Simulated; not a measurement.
# TiTeSe: from a guess to a relaxed structure, part 3 of 3

Where does this trial cell of TiTeSe go when cell and atoms are let free?

DFT PBE, scalar-relativistic, plane waves, PAW. Earlier steps stand in the parts before.

### 4 Relaxing again on a mesh for the new cell

Input file input.yaml:

```yaml
crystal:
  lattice:
    - [4.6896691149, 0.0, 0.0]
    - [-2.3448345574, 4.0613725888, 0.0]
    - [0.0, 0.0, 3.5069247867]
  atoms:
    - { symbol: Ti, position: [0.6666666667, 0.3333333333, 0.5] }
    - { symbol: Te, position: [0.3333333333, 0.6666666667, 0.5] }
    - { symbol: Se, position: [0.0, 0.0, 0.0] }
basis:
  ecutwfc: 420
kpoints:
  mp_grid: { grid: [12, 12, 14] }
hamiltonian:
  xc: pbe
scf:
  occupations: { method: gaussian, width: 0.1 }
output:
  forces: true
  stress: true
  eigenvalues: true
relax:
  adjacent_minimum: "off"
  f_tol: 0.01
  max_steps: 80
  cell: { stress_tol: 0.05 }
```

Launch:

```console
> dft run input.yaml --threads 1 --pin off --max-ram 2560MiB --backend cpu --events-out ev --progress --plain --runs-dir out
```

Output, cut to the lines that bear on the results:

```text
Warning: RAYON_NUM_THREADS=1 ignored (pool sized by the plan → 1); use --threads N
[...]
Pseudopotentials: kind: paw
Pseudopotential: Ti, paw, valence charge 12, recommended cutoff 420 eV (normal), Ti.paw
Pseudopotential: Te, paw, valence charge 16, recommended cutoff 420 eV (normal), Te.paw
Pseudopotential: Se, paw, valence charge 16, recommended cutoff 420 eV (normal), Se.paw
Functional definition: PBE
[...]
Crystal: 3 atoms, lattice volume = 66.795 Å³
[...]
  F+E_penalty+E_count = -14949.27579051 eV   max|allowed force component| = 1.480e-16 eV/Å   (the final SCF, on the basis selected at the relaxed cell)
  cell:  # Å, volume = 66.7946 Å³
    - [4.689669114873047, -2.8867414942234886e-11, 0.0]
    - [-2.3448345574115237, 4.061372588837775, 0.0]
    - [0.0, 0.0, 3.5069247867]
  atoms:
    - { symbol: Ti, position: [0.6666666666666665, 0.3333333333333332, 0.5] }
    - { symbol: Te, position: [0.3333333333333333, 0.6666666666666664, 0.5] }
    - { symbol: Se, position: [0.0, 0.0, 0.0] }
```

It took 47 s on 1 thread of Intel Xeon Platinum 8375C at 2.90GHz (Ice Lake), shared host; peak memory 0.64 GiB.

Relaxation path:

| step | E - E(step 1) (eV/cell) | largest force component (eV/Å) | pressure (GPa) | volume (Å³) |
| --- | --- | --- | --- | --- |
| 1 | 0.0000 | 0.0000 | 0.00 | 66.79 |
| 2 | 0.0000 | 0.0000 | 0.00 | 66.79 |

Step 1 is the start. Step 2 repeats the geometry before it on a plane-wave basis chosen anew for that cell, so its energy need not be comparable with the rows above.

|  | before | after | change |
| --- | --- | --- | --- |
| a (Å) | 4.690 | 4.690 | 0.0 % |
| b (Å) | 4.690 | 4.690 | 0.0 % |
| c (Å) | 3.507 | 3.507 | 0.0 % |
| volume (Å³/atom) | 22.26 | 22.26 | 0.0 % |
| shortest distance (Å) | 2.708 | 2.708 | 0.0 % |
| space group (0.01 Å) | P-6m2 | P-6m2 | same |

Forces and stress were held to the start's 12 operations: a distortion of lower symmetry was not tested.

### 5 Changing settings: ecutwfc 36.7 Ry, scf.algorithm direct_min

Changes to input.yaml since step 4:

```diff
@@ -10,3 +10,3 @@
 basis:
-  ecutwfc: 420
+  ecutwfc: "36.7 Ry"
 kpoints:
@@ -17,10 +17,6 @@
   occupations: { method: gaussian, width: 0.1 }
+  algorithm: direct_min
 output:
   forces: true
+  eigenvalues: true
   stress: true
-  eigenvalues: true
-relax:
-  adjacent_minimum: "off"
-  f_tol: 0.01
-  max_steps: 80
-  cell: { stress_tol: 0.05 }
```

Launch:

```console
> dft run input.yaml --threads 1 --pin off --max-ram 2560MiB --backend cpu --events-out ev --progress --plain --runs-dir out
```

Output:

```text
Warning: RAYON_NUM_THREADS=1 ignored (pool sized by the plan → 1); use --threads N
Engine: dft, x86_64-unknown-linux-gnu
Pseudopotentials: kind: paw
Pseudopotential: Ti, paw, valence charge 12, recommended cutoff 420 eV (normal), Ti.paw
Pseudopotential: Te, paw, valence charge 16, recommended cutoff 420 eV (normal), Te.paw
Pseudopotential: Se, paw, valence charge 16, recommended cutoff 420 eV (normal), Se.paw
Functional definition: PBE
  parameter kappa = 0.804
  parameter beta = 0.06672455060314922
  exchange = pbe_x(kappa = kappa, mu = beta*pi^2/3)
  correlation = pbe_c(beta = beta)
Crystal: 3 atoms, lattice volume = 66.795 Å³
Basis set: ecut = 499.3289376138798 eV, 1723 PW (Γ), exchange–correlation on 72×72×54 points (8 copies of the dense FFT grid, shifted against one another)
Bands: 27, of which v1, the nominal top of the filled ones, is band 22 counted from 1 (21 counted from 0)
Symmetry: 12 space group operations
Space group: P-6m2 (ITA 187), of the structure as read, at distance tolerance 4.1e-5 Å
k-points: 152 of 2016 (time reversal used)
Non-local potential: Ti, projectors of the file, l = 0: 3, l = 1: 2, l = 2: 3, l = 3: 1
Non-local potential: Te, projectors of the file, l = 0: 2, l = 1: 2, l = 2: 2, l = 3: 2
Non-local potential: Se, projectors of the file, l = 0: 2, l = 1: 2, l = 2: 3, l = 3: 1
PAW form: soft (Blöchl's): semilocal exchange-correlation on the pseudo side does not see the compensation charge
PAW one-centre angular grid: Ti, 590 points (default); XC on 64 Gauss nodes
PAW one-centre angular grid: Te, 590 points (default); XC on 64 Gauss nodes
PAW one-centre angular grid: Se, 590 points (default); XC on 64 Gauss nodes
Initial density: superposition of atomic densities (neutral atoms: chi_scale 0, normalization atom), corrected by the library's trained network
Initial wavefunctions: pseudopotential atomic-orbital guess
Functional: x = pbe(κ = 0.804, μ = 0.2195149727645171), c = pbe(β = 0.06672455060314922)
SCF iter   1: F=—  HF=-14949.276819 eV  |F-HF|=—  |Δ(HF+E_count)|=         —  Δρ=5.03e-3  dr2=1.85e-2  ethr=1.77e-3  ⟨swp⟩=5.1  Hψ=16047  notcnv=0
preconditioner: auto → Kerker (q_TF=auto, 2.545 Å⁻¹)  [metal: Δε(μ)=0.100 eV  Ē_g=6.573 eV  σ=0.100 eV  W_gap=0.49  n_scr=20 (ndim 8)  ℏωp=18.2 eV  f_vac=0.000  D(μ)=0.67/eV (n_scr^D=0)]
SCF iter   2: F=—  HF=-14949.278498 eV  |F-HF|=—  |Δ(HF+E_count)|=   1.68e-3  Δρ=1.32e-3  dr2=2.00e-3  ethr=4.21e-5  ⟨swp⟩=3.1  Hψ=9462  notcnv=0
SCF iter   3: F=—  HF=-14949.277931 eV  |F-HF|=—  |Δ(HF+E_count)|=   5.67e-4  Δρ=5.46e-4  dr2=3.04e-4  ethr=4.55e-6  ⟨swp⟩=3.0  Hψ=7965  notcnv=0
iter 4 solved again at ethr=2.53e-8 eV; its pass at ethr=6.91e-7 eV (dr2=1.11e-5 eV) is discarded
SCF iter   4: F=—  HF=-14949.277917 eV  |F-HF|=—  |Δ(HF+E_count)|=   1.33e-5  Δρ=1.10e-4  dr2=1.31e-5  ethr=2.53e-8  ⟨swp⟩=4.4  Hψ=19305  notcnv=0
eigensolver tolerance schedule calibrated: the retry pair's looser diagonalisation under-reported the residual by θ = 0.15 (0.10/decade); ethr = c·dr2/N_el runs at the constant in force after the calibration composes with the one it found (an armed cap, an earlier calibration), c = 9.4e-2
SCF iter   5: F=—  HF=-14949.277912 eV  |F-HF|=—  |Δ(HF+E_count)|=   5.41e-6  Δρ=2.24e-5  dr2=3.28e-7  ethr=2.53e-8  ⟨swp⟩=3.0  Hψ=8161  notcnv=0
SCF iter   6: F=-14949.277912 eV  HF=-14949.277912 eV  |F-HF|=1.24e-9  |Δ(HF+E_count)|=   5.42e-8  Δρ=2.03e-6  dr2=1.69e-9  ethr=7.03e-10  ⟨swp⟩=4.0  Hψ=10414  notcnv=0
SCF 1 converged in 6 iterations: F = -14949.277912 eV  dr2 = 1.69e-9
  Residual-converged pass: ⟨swp⟩=3.8  Hψ=9645  notcnv=0  max |occ|·‖R‖ = 6.7e-6 eV (tolerance 6.7e-6 eV)  dr2=1.91e-9  dr2_onsite=8.08e-10  max |Δocc| = 6.0e-9
SCF converged after 6 iterations
Stability not checked: this state was not tested for a lower state beside it, because a direct minimisation reached the state, and no test of it is asked (direct_minimisation; see scf.lower_state_search)
Free energy (F): -14949.277912 eV
Harris-Foulkes:  -14949.277912 eV  (|F-HF|=1.24e-9)
Internal energy: -14949.274606 eV  (E = F + TS)
E sigma→0 (E₀):  -14949.276259 eV
Entropy (-TS):   -0.003306 eV (-1.102 meV/atom)
Fermi energy:    11.976624 eV
--- Per-component energies (eV) ---
  E_band       = -728.940077
  E_kinetic    = 570.075306
  E_local      = -4053.084184  (includes V_loc(G=0)·N_el)
  E_nonlocal   = -895.188339
  E_hartree    = 2153.709114
  E_xc         = -325.786817
  E_vxc        = -324.124837  (∫ρ·V_xc dr)
  E_paw        = -7622.486850  (= ΣΔE_a)
  E_vpaw       = -334.036907  (= ΣTr[D̂ρ^β])
  E_aug_tail   = -0.000156  (compensation charges beyond the density's cutoff)
  E_ewald      = -4776.512680
  E_smearing   = -0.003306  (= −TS)
  E_closure    = 0.000000  (closes the sum)
  Σ components = -14949.277912   (vs F -14949.277912, Δ=0.00e0)
--- Forces (eV/Å), atoms counted from 1 ---
  atom   1  Ti     0.00000000     0.00000000     0.00000000
  atom   2  Te     0.00000000     0.00000000     0.00000000
  atom   3  Se    -0.00000000    -0.00000000     0.00000000
  max |Σ_I F_I| component: 1.85e-16 eV/Å
--- Stress (GPa, compression-positive) ---
       -0.002259       0.000000      -0.000000
        0.000000      -0.002259      -0.000000
       -0.000000      -0.000000       0.000579
  P = ⅓ Tr σ = -0.0013 GPa (-0.013 kbar)
--- Band table (eV; the first three rows and the last of 152) ---
  k-point 0: bands = ["-45.6919", "-36.1730", "-36.1730", "-36.1395", "-36.1395", "-36.1281", "-25.1867", "-25.1475", "-25.1475", "-25.1153", "-25.1153", "-21.9467", "-21.9467", "-21.9168", "-2.5598", "1.5337", "7.0804", "7.0804", "10.0242", "10.2903", "10.2903", "10.9933", "12.6926", "12.6926", "14.0368", "14.0368", "14.2198"]
  k-point 1: bands = ["-45.6917", "-36.1730", "-36.1730", "-36.1395", "-36.1395", "-36.1281", "-25.1857", "-25.1477", "-25.1477", "-25.1153", "-25.1153", "-21.9465", "-21.9465", "-21.9193", "-2.5117", "1.5192", "7.1285", "7.1285", "9.7081", "10.2706", "10.2706", "11.1577", "12.6942", "12.6942", "13.8784", "14.0334", "14.0334"]
  k-point 2: bands = ["-45.6912", "-36.1730", "-36.1730", "-36.1395", "-36.1395", "-36.1278", "-25.1828", "-25.1485", "-25.1485", "-25.1152", "-25.1152", "-21.9458", "-21.9458", "-21.9263", "-2.3691", "1.4664", "7.2709", "7.2709", "9.1021", "10.2114", "10.2114", "11.4307", "12.6840", "12.6840", "13.1234", "14.0319", "14.0319"]
  k-point 151: bands = ["-45.6883", "-36.1729", "-36.1729", "-36.1399", "-36.1399", "-36.1264", "-25.1702", "-25.1535", "-25.1530", "-25.1098", "-25.1052", "-21.9653", "-21.9537", "-21.9519", "-0.7281", "1.0073", "6.0462", "6.2579", "8.0653", "8.4117", "10.8130", "11.8705", "11.9961", "12.5438", "13.5398", "13.7407", "14.4945"]
```

Run time: 67 s. Hardware: 1 thread of Intel Xeon Platinum 8375C at 2.90GHz (Ice Lake), shared host; peak memory 0.95 GiB.

```
    run     ending  energy change  pressure (GPa)  gap (eV)  force (eV/Å)  cycles  time
 step 4  converged              0             0.0      0.00          0.00       -  47 s
variant  converged  -0.7 meV/atom             0.0      0.00          0.00       6  67 s
```

Changing the cutoff and solver moves the energy by -0.7 meV/atom. More plane waves (499.329 against 420 eV) lower the energy, so the reference carries about that much basis error.

### 6 Results

This closing draws on all 3 parts. Changes of volume or cell count from the first structure of part 1.

```
                              quantity                                                                       value
symmetry at the end (tolerance 0.05 Å)                                                 space group P-6m2 (No. 187)
                     conventional cell  a = 4.690 Å, b = 4.690 Å, c = 3.507 Å, α = 90.00°, β = 90.00°, γ = 120.00°
                                volume                                                               22.26 Å³/atom
              energy over the elements                                                               -0.19 eV/atom
                       gap on the mesh                                                                none (metal)
```

In words: The space group P-6m2 (No. 187) is kept, and the volume per atom shrinks by 26.3 % from the first guess. A negative formation energy is needed for stability but isn't enough; other structures and compounds were not set against it here. No finished test with a distortion of lower symmetry is shown, so the end may be a saddle point. Spin-orbit coupling is left out for Te. Other magnetic orders were not searched.
